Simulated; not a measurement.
# Ionisation of Ho: one atom, several choices of functional

How much does the choice of functional matter for taking an electron from Ho? Both Ho ([Xe] 4f11 6s2) and Ho⁺ ([Xe] 4f11 6s1) are run for each choice.

The numbers are computed with a radial shooting solver on a logarithmic mesh, Libxc functionals (Dirac Kohn-Sham, spin-unpolarised, spherical densities, point nucleus; open shells fill j = l - 1/2 first), except any that are marked as measured or tabulated.

## (1) The system

| Property | Result |
| --- | --- |
| element | holmium (Z = 67) |
| charge | 0 |
| electrons | 67 |
| configuration | [Xe] 4f11 6s2 |
| ion | Ho⁺, [Xe] 4f11 6s1 |
| choices | XLYP; OLYP; exchange-only PBE; exchange-only LDA; PBEsol; RPBE; exchange-only B88 |

## (2) XLYP: Ho

Settings of this run:

```text
Z 67
configuration [Xe] 4f11 6s2
relativity Dirac
functional xlyp
spin unpolarised
j_filling energy
nucleus point
c 137.035999084
```

## (3) XLYP: Ho⁺

Changes since step 2:

```diff
@@ -1,3 +1,3 @@
 Z 67
-configuration [Xe] 4f11 6s2
+configuration [Xe] 4f11 6s1
 relativity Dirac
```

## (4) OLYP: Ho

Settings of this run:

```text
Z 67
configuration [Xe] 4f11 6s2
relativity Dirac
functional optx,lyp
spin unpolarised
j_filling energy
nucleus point
c 137.035999084
```

## (5) OLYP: Ho⁺

Changes since step 4:

```diff
@@ -1,3 +1,3 @@
 Z 67
-configuration [Xe] 4f11 6s2
+configuration [Xe] 4f11 6s1
 relativity Dirac
```

## (6) exchange-only PBE: Ho

Settings of this run:

```text
Z 67
configuration [Xe] 4f11 6s2
relativity Dirac
functional pbe,
spin unpolarised
j_filling energy
nucleus point
c 137.035999084
```

## (7) exchange-only PBE: Ho⁺

Changes since step 6:

```diff
@@ -1,3 +1,3 @@
 Z 67
-configuration [Xe] 4f11 6s2
+configuration [Xe] 4f11 6s1
 relativity Dirac
```

## (8) exchange-only LDA: Ho

Settings of this run:

```text
Z 67
configuration [Xe] 4f11 6s2
relativity Dirac
functional lda,
spin unpolarised
j_filling energy
nucleus point
c 137.035999084
```

## (9) exchange-only LDA: Ho⁺

Changes since step 8:

```diff
@@ -1,3 +1,3 @@
 Z 67
-configuration [Xe] 4f11 6s2
+configuration [Xe] 4f11 6s1
 relativity Dirac
```

## (10) PBEsol: Ho

Settings of this run:

```text
Z 67
configuration [Xe] 4f11 6s2
relativity Dirac
functional pbe_sol,pbe_sol
spin unpolarised
j_filling energy
nucleus point
c 137.035999084
```

## (11) PBEsol: Ho⁺

Changes since step 10:

```diff
@@ -1,3 +1,3 @@
 Z 67
-configuration [Xe] 4f11 6s2
+configuration [Xe] 4f11 6s1
 relativity Dirac
```

## (12) RPBE: Ho

Settings of this run:

```text
Z 67
configuration [Xe] 4f11 6s2
relativity Dirac
functional rpbe,pbe
spin unpolarised
j_filling energy
nucleus point
c 137.035999084
```

## (13) RPBE: Ho⁺

Changes since step 12:

```diff
@@ -1,3 +1,3 @@
 Z 67
-configuration [Xe] 4f11 6s2
+configuration [Xe] 4f11 6s1
 relativity Dirac
```

## (14) exchange-only B88: Ho

Settings of this run:

```text
Z 67
configuration [Xe] 4f11 6s2
relativity Dirac
functional b88,
spin unpolarised
j_filling energy
nucleus point
c 137.035999084
```

## (15) exchange-only B88: Ho⁺

Changes since step 14:

```diff
@@ -1,3 +1,3 @@
 Z 67
-configuration [Xe] 4f11 6s2
+configuration [Xe] 4f11 6s1
 relativity Dirac
```

What does the calculation give? Wanted: for each run, functional; E(Ho); Δ-SCF; −ε(HOMO); <r> HOMO; error.

The runs gave:

| functional | E(Ho) (hartree) | Δ-SCF (eV) | −ε(HOMO) (eV) | <r> HOMO (bohr) | error (eV) |
| --- | --- | --- | --- | --- | --- |
| XLYP | -12630.1829 | 6.290 | 2.422 | 0.8717 | +0.27 |
| OLYP | -12633.1231 | 5.936 | 2.836 | 0.8604 | -0.09 |
| exchange-only PBE | -12624.6499 | 5.756 | 1.607 | 0.8760 | -0.27 |
| exchange-only LDA | -12613.6536 | 5.654 | 1.538 | 0.8761 | -0.37 |
| PBEsol | -12624.3949 | 6.325 | 2.670 | 0.8696 | +0.30 |
| RPBE | -12628.9388 | 6.205 | 2.605 | 0.8692 | +0.18 |
| exchange-only B88 | -12625.8211 | 5.732 | 1.618 | 0.8755 | -0.29 |

What this shows: The NIST Atomic Spectra Database lists 6.022 eV (measured). The smallest miss is that of OLYP (-0.09 eV), the largest that of exchange-only LDA (-0.37 eV). The ionisation energies span 0.67 eV, the total energies of Ho 530 eV: most of the change in the total cancels in the difference. Spin polarisation and multiplet splitting are left out, so open shells lie too high by an amount that depends on their filling.

**Sources of the measured values.**

From NIST Atomic Spectra Database: ionisation energy of Ho 6.0215 eV.

Time and hardware: 14 timed runs behind this took 0.09 to 0.12 s of wall time each (median 0.1 s), on one thread (processor not recorded).
